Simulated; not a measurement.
# CoO (Fm-3m): magnetic orders compared, part 2 of 4

Aim: at the geometry relaxed with parallel moments, start CoO (Fm-3m) in several magnetic orders and compare their energies.

DFT PBE+U (U_eff = 3.3 eV on Co 3d), scalar-relativistic, plane waves, PAW. Earlier steps stand in the parts before.

## (4) Coarse mesh, to find the state of the open shells

input.yaml reads:

```yaml
crystal:
  lattice:
    - [-2.162825702, -2.162825702, 4.325651404]
    - [-4.325651404, -2.162825702, 2.162825702]
    - [-2.162825702, -4.325651404, 2.162825702]
  atoms:
    - { symbol: Co, position: [0.0, 0.0, 0.0], spin: 3.0 }
    - { symbol: O, position: [1.25, -0.75, -0.75] }
    - { symbol: Co, position: [0.5, 0.5, 0.5], spin: -3.0 }
    - { symbol: O, position: [1.75, -0.25, -0.25] }
basis:
  ecutwfc: 420
  ecutrho_ratio: 4
kpoints:
  mp_grid: { grid: [5, 5, 5] }
hamiltonian:
  xc: pbe
  hubbard: { sites: [{ species: Co, l: d, u_eff: 3.3 }] }
scf:
  occupations: { method: gaussian, width: 0.05 }
output:
  forces: true
  stress: true
  eigenvalues: true
  populations: true
  hubbard: { sites: [{ species: Co, l: d }] }
magnetization:
  spin_polarized: true
```

Started as:

```console
$ dft run input.yaml --threads 2 --pin off --max-ram 5120MiB --backend cpu --events-out ev --progress --plain --runs-dir out
```

Output:

```text
Warning: RAYON_NUM_THREADS=2 ignored (pool sized by the plan → 2); use --threads N
basis.fft_grid_basis auto: the FFT boxes are laid along the combinations [[1, 0, -1], [0, 1, -1], [0, 0, 1]] of the cell's own vectors, 3.059, 3.059 and 5.298 Å long. The dense box has 24×24×36 points. Along the cell's own vectors, as sized, it would have 36×36×36, 2.25 times as many. Of the 12 symmetry operations that the crystal satisfies within crystal.symmetry.tolerance (time reversal apart; of a slab, those that keep its plane) the dense box along the cell's own vectors carries 12, and the one as laid loses 8 of those. basis.fft_grid_basis: typed keeps the cell's own vectors: state it where this run's energies or levels are differenced outside the engine with another run's, or held beside a run that keeps those vectors.
Co: projections on atomic orbitals take those of the free atom [Ne] 3s2 3p6 3d7 4s2, of charge +0.00 (hamiltonian.pseudopotentials.projection_atoms); the dataset's partial waves leave at most 1.4e-6 of an orbital's norm unspanned inside its sphere
O: projections on atomic orbitals take those of the free atom [He] 2s2 2p4, of charge +0.00 (hamiltonian.pseudopotentials.projection_atoms); the dataset's partial waves leave at most 1.9e-8 of an orbital's norm unspanned inside its sphere
Engine: dft, x86_64-unknown-linux-gnu
Pseudopotentials: kind: paw
Pseudopotential: Co, paw, valence charge 17, recommended cutoff 420 eV (normal), Co.paw
Pseudopotential: O, paw, valence charge 6, recommended cutoff 420 eV (normal), O.paw
Functional definition: PBE
  parameter kappa = 0.804
  parameter beta = 0.06672455060314922
  exchange = pbe_x(kappa = kappa, mu = beta*pi^2/3)
  correlation = pbe_c(beta = beta)
Crystal: 4 atoms, lattice volume = 40.469 Å³
Basis set: ecut = 420 eV, 803 PW (Γ), FFT grids on a1−a3, a2−a3, a3, exchange–correlation on 48×48×72 points (8 copies of the dense FFT grid, shifted against one another)
Bands: 32, of which v1, the nominal top of the filled ones, is band 23 counted from 1 (22 counted from 0)
Symmetry: 12 space group operations
Space group: R-3m (ITA 166), of the structure as read, at distance tolerance 3.4e-5 Å
Magnetic group: BNS 166.102 (UNI 1332), of the structure as read, at distance tolerance 3.4e-5 Å
k-points: 19 of 125
Non-local potential: Co, projectors of the file, l = 0: 3, l = 1: 2, l = 2: 3, l = 3: 1
Non-local potential: O, projectors of the file, l = 0: 2, l = 1: 2, l = 2: 1
PAW form: soft (Blöchl's): semilocal exchange-correlation on the pseudo side does not see the compensation charge
PAW one-centre angular grid: Co, 590 points (default); XC on 64 Gauss nodes
PAW one-centre angular grid: O, 110 points (default); XC on 64 Gauss nodes
Initial density: superposition of atomic densities (chi_scale 0.1, normalization cell, long waves kept (reshape's long-wave potential 0.00 eV rms))
Starting moments: Σ|m| = 6 μB on 2 of 4 sites
Starting magnetic order: antiferromagnet; a translation exchanges its spin sublattices: spin-degenerate at every k-point
Initial wavefunctions: pseudopotential atomic-orbital guess
Functional: x = pbe(κ = 0.804, μ = 0.2195149727645171), c = pbe(β = 0.06672455060314922)
SCF iter   1: F=—  HF=-11384.396363 eV  |F-HF|=—  |Δ(HF+E_count)|=         —  Δρ=2.68e-1 (↑2.68e-1 ↓2.68e-1)  dr2=6.68e1  dr2_m=7.96e0  M=0.000 μB ∫|m|=2.701 μB  β_m=0.30  ethr=3.10e-3  ⟨swp⟩=5.5  Hψ=2224  notcnv=0  defer=9
preconditioner: auto → Kerker (q_TF=auto, 2.787 Å⁻¹)  [metal: Δε(μ)=0.020 eV  Ē_g=12.738 eV  σ=0.050 eV  W_gap=0.23  n_scr=16 (ndim 8)  ℏωp=32.0 eV  f_vac=0.000  D(μ)=8.64/eV (n_scr^D=140)]
spin=Collinear: Kerker preconditioning applied to the charge; magnetization (m = ρ↑ − ρ↓) channel mixes plain (no charge-response kernel on spin).
SCF iter   2: F=—  HF=-11380.751949 eV  |F-HF|=—  |Δ(HF+E_count)|=    3.64e0  Δρ=8.92e-2 (↑8.92e-2 ↓8.92e-2)  dr2=4.13e0  dr2_m=9.56e-1  M=0.000 μB ∫|m|=5.422 μB  β_m=1.00  ethr=3.10e-3  ⟨swp⟩=3.0  Hψ=1449  notcnv=0  defer=68
preconditioner: auto → none  [insulator: Δε(μ)=0.225 eV  Ē_g=12.363 eV  σ=0.050 eV  W_gap=0.56  n_scr=16 (ndim 8)  ℏωp=32.0 eV  f_vac=0.000  D(μ)=12.17/eV (n_scr^D=274)  ε∞_Penn≈7.7]
SCF iter   3: F=—  HF=-11380.299981 eV  |F-HF|=—  |Δ(HF+E_count)|=   4.52e-1  Δρ=3.77e-2 (↑3.77e-2 ↓3.77e-2)  dr2=9.36e-1  dr2_m=1.50e-3  M=0.000 μB ∫|m|=5.414 μB  β_m=1.00  ethr=3.10e-3  ⟨swp⟩=2.5  Hψ=1169  notcnv=0  defer=65
SCF iter   4: F=—  HF=-11380.685405 eV  |F-HF|=—  |Δ(HF+E_count)|=   3.85e-1  Δρ=1.25e-2 (↑1.25e-2 ↓1.25e-2)  dr2=6.54e-2  dr2_m=1.32e-2  M=0.000 μB ∫|m|=5.302 μB  β_m=0.30  ethr=2.04e-3  ⟨swp⟩=2.1  Hψ=923  notcnv=0  defer=66
Mixer restart at iter 4: flushing history
spin-set hold released at iteration 4 (site moments contracting): the magnetisation degrees of freedom join the quasi-Newton model from the next iteration; the mixer history was flushed
SCF iter   5: F=—  HF=-11380.935165 eV  |F-HF|=—  |Δ(HF+E_count)|=   2.50e-1  Δρ=1.52e-2 (↑1.52e-2 ↓1.52e-2)  dr2=8.58e-2  dr2_m=2.79e-2  M=0.000 μB ∫|m|=5.396 μB  β_m=0.30  ethr=1.42e-4  ⟨swp⟩=2.7  Hψ=1215  notcnv=0  defer=67
SCF iter   6: F=—  HF=-11381.119542 eV  |F-HF|=—  |Δ(HF+E_count)|=   1.84e-1  Δρ=2.90e-2 (↑2.90e-2 ↓2.90e-2)  dr2=1.33e-1  dr2_m=1.55e-1  M=0.000 μB ∫|m|=5.361 μB  β_m=0.65  ethr=1.42e-4  ⟨swp⟩=2.1  Hψ=841  notcnv=0  defer=67
SCF iter   7: F=—  HF=-11381.689358 eV  |F-HF|=—  |Δ(HF+E_count)|=   5.70e-1  Δρ=3.75e-2 (↑3.75e-2 ↓3.75e-2)  dr2=2.62e-1  dr2_m=2.61e-1  M=0.000 μB ∫|m|=5.373 μB  β_m=0.60  ethr=1.42e-4  ⟨swp⟩=2.1  Hψ=1165  notcnv=0  defer=70
SCF iter   8: F=—  HF=-11382.491132 eV  |F-HF|=—  |Δ(HF+E_count)|=   8.02e-1  Δρ=2.39e-2 (↑2.39e-2 ↓2.39e-2)  dr2=9.33e-2  dr2_m=1.06e-1  M=0.000 μB ∫|m|=5.444 μB  β_m=0.43  ethr=1.42e-4  ⟨swp⟩=2.1  Hψ=1158  notcnv=0  defer=78
SCF iter   9: F=—  HF=-11382.885006 eV  |F-HF|=—  |Δ(HF+E_count)|=   3.94e-1  Δρ=1.05e-2 (↑1.05e-2 ↓1.05e-2)  dr2=2.67e-2  dr2_m=1.91e-2  M=0.000 μB ∫|m|=5.467 μB  β_m=0.77  ethr=1.42e-4  ⟨swp⟩=2.4  Hψ=1116  notcnv=0  defer=81
[... 3 lines left out ...]
SCF iter  13: F=—  HF=-11383.004716 eV  |F-HF|=—  |Δ(HF+E_count)|=   1.06e-3  Δρ=1.01e-3 (↑1.01e-3 ↓1.01e-3)  dr2=4.19e-4  dr2_m=1.74e-4  M=0.000 μB ∫|m|=5.511 μB  β_m=0.96  ethr=2.63e-6  ⟨swp⟩=2.0  Hψ=873  notcnv=0  defer=81
SCF iter  14: F=—  HF=-11383.004940 eV  |F-HF|=—  |Δ(HF+E_count)|=   2.24e-4  Δρ=5.74e-4 (↑5.74e-4 ↓5.74e-4)  dr2=6.55e-5  dr2_m=5.89e-5  M=0.000 μB ∫|m|=5.512 μB  β_m=0.98  ethr=9.11e-7  ⟨swp⟩=2.0  Hψ=964  notcnv=0  defer=81
SCF iter  15: F=—  HF=-11383.005116 eV  |F-HF|=—  |Δ(HF+E_count)|=   1.76e-4  Δρ=6.68e-5 (↑6.68e-5 ↓6.68e-5)  dr2=1.75e-6  dr2_m=5.57e-7  M=0.000 μB ∫|m|=5.510 μB  β_m=0.81  ethr=1.42e-7  ⟨swp⟩=2.1  Hψ=913  notcnv=0  defer=81
SCF iter  16: F=—  HF=-11383.005122 eV  |F-HF|=—  |Δ(HF+E_count)|=   5.64e-6  Δρ=1.53e-5 (↑1.53e-5 ↓1.53e-5)  dr2=1.09e-7  dr2_m=3.74e-8  M=0.000 μB ∫|m|=5.511 μB  β_m=0.79  ethr=3.81e-9  ⟨swp⟩=2.0  Hψ=960  notcnv=0  defer=81
SCF iter  17: F=-11383.005122 eV  HF=-11383.005122 eV  |F-HF|=3.60e-10  |Δ(HF+E_count)|=   2.00e-7  Δρ=1.78e-6 (↑1.78e-6 ↓1.78e-6)  dr2=1.12e-9  dr2_m=6.41e-10  M=0.000 μB ∫|m|=5.511 μB  ethr=2.17e-10  ⟨swp⟩=9.7  Hψ=2775  notcnv=0
SCF 1 converged in 17 iterations: F = -11383.005122 eV  dr2 = 1.12e-9
Symmetry: 4 space group operations
k-points: 39 of 125
[... 1 line left out ...]
Starting moments: Σ|m| = 6 μB on 2 of 4 sites; this step starts from the density that it was given
[... 1 line left out ...]
the translation (0.5, 0.5, 0.5) carries every atom to within crystal.symmetry.tolerance of an atom of its element with the starting moment reversed, but both spin channels are solved: the run starts from a saved state that isn't shown to keep it, or this solve from the single point that its walk made first
[... 6 lines left out ...]
SCF 2 converged in 4 iterations: F = -11383.005122 eV  dr2 = 1.12e-8
SCF converged after 17 iterations
Magnetization: 0.0000 μB (23.0000 up, 23.0000 down)
Absolute magnetization: 5.5068 μB (∫|ρ↑−ρ↓|, with the PAW one-centre terms)
Spin contamination: 2.9061 ħ² per cell (⟨S²⟩ above its minimum at these occupations)
Per-site moments (μB) at R_I (Å): [(2.5518602119842435, 0.8921656020750001), (2.386861392034105e-16, 0.8921656020750001), (-2.5518602119842435, 0.8921656020750001), (-2.1472936690532283e-16, 0.8921656020750001)]
Free energy (F): -11383.005122 eV
Harris-Foulkes:  -11383.005122 eV  (|F-HF|=3.60e-10)
Internal energy: -11383.005122 eV  (E = F + TS)
E sigma→0 (E₀):  -11383.005122 eV
Fermi energy:    12.966431 eV
--- Per-component energies (eV) ---
  E_band       = -668.526964
  E_kinetic    = 1231.279454
  E_local      = -7003.836882  (includes V_loc(G=0)·N_el)
  E_nonlocal   = 1029.164127
  E_hartree    = 2870.292849
  E_xc         = -456.566940
  E_vxc        = -586.562245  (∫ρ·V_xc dr)
  E_hubbard    = 1.085969  (on-site DFT+U / exact-exchange correction)
  E_vhub       = -21.923800  (the Hubbard potential's part of the band-sum identity)
  E_paw        = -3354.074051  (= ΣΔE_a)
  E_vpaw       = -1057.234696  (= ΣTr[D̂ρ^β])
  E_aug_tail   = 0.004923  (compensation charges beyond the density's cutoff)
  E_ewald      = -5700.354571
  E_smearing   = -0.000000  (= −TS)
  E_closure    = -0.000000  (closes the sum)
  Σ components = -11383.005122   (vs F -11383.005122, Δ=0.00e0)
--- Forces (eV/Å), atoms counted from 1 ---
  atom   1  Co     0.00000000     0.00000000     0.00000000
  atom   2  O      0.00000000     0.00000000    -0.00000000
  atom   3  Co    -0.00000000    -0.00000000    -0.00000000
  atom   4  O     -0.00000000    -0.00000000     0.00000000
  max |Σ_I F_I| component: 3.79e-28 eV/Å
--- Stress (GPa, compression-positive) ---
       -2.166826      -0.509634       0.509634
       -0.509634      -2.166826       0.509634
        0.509634       0.509634      -2.166826
  P = ⅓ Tr σ = -2.1668 GPa (-21.668 kbar)
--- Band table (eV; the first three rows and the last of 38) ---
[... 4 lines left out ...]
Occupation matrices written to <dir>
--- Löwdin populations: 4 sites ---
  site symbol       q [e]    m [muB]
     0     Co     15.8226     2.6398
     1      O      7.0522    -0.0000
     2     Co     15.8226    -2.6398
     3      O      7.0522    -0.0000
  spilling = 0.005445 (of n_electrons = 46.000000)
--- Occupation matrices: 2 shells (run DFT+U table (all-electron-ortho-atomic); ε = 1.21e-3) ---
  Co0 d_3D: site group Oh (m-3m); on the run's cell D3d (-3m)
  Co0 d_3D up     Tr n = 4.9790  λ = 0.993 0.993 0.997 0.997 0.999  [2× z2 0.50 (Eg 1.00) Eg(1.00)/Eg(1.00) | 2× xz 0.33 (T2g 1.00) T2g(1.00)/Eg(1.00) | xz 0.33 (T2g 1.00) T2g(1.00)/A1g(1.00)]
  Co0 d_3D dn     Tr n = 2.3227  λ = 0.049 0.144 0.144 0.993 0.993  [xz 0.33 (T2g 1.00) T2g(1.00)/A1g(1.00) | 2× z2 0.48 (Eg 0.96) Eg(0.96)/Eg(1.00) | 2× xz 0.32 (T2g 0.96) T2g(0.96)/Eg(1.00)]
  Co2 d_3D: site group Oh (m-3m); on the run's cell D3d (-3m)
  Co2 d_3D up     Tr n = 2.3227  λ = 0.049 0.144 0.144 0.993 0.993  [xz 0.33 (T2g 1.00) T2g(1.00)/A1g(1.00) | 2× z2 0.48 (Eg 0.96) Eg(0.96)/Eg(1.00) | 2× xz 0.32 (T2g 0.96) T2g(0.96)/Eg(1.00)]
  Co2 d_3D dn     Tr n = 4.9790  λ = 0.993 0.993 0.997 0.997 0.999  [2× z2 0.50 (Eg 1.00) Eg(1.00)/Eg(1.00) | 2× xz 0.33 (T2g 1.00) T2g(1.00)/Eg(1.00) | xz 0.33 (T2g 1.00) T2g(1.00)/A1g(1.00)]
  Tr n, λ and their labels are of the run-group-symmetrised matrices; stabiliser: 24 of 48 elements of G0×{1,Θ} (closed), max defect 3.2e-15 at τ = 2.6e-4
```

It took 15 s on 2 threads of Intel Xeon at 2.70GHz, shared host; peak memory 0.62 GiB.

This gives: volume 10.117 Å³/atom, pressure -2.17 GPa, gap on the mesh 2.09 eV, moments in the atoms' spheres Co 2.55, -2.55 μB.

(Continued in part 3 of 4.)
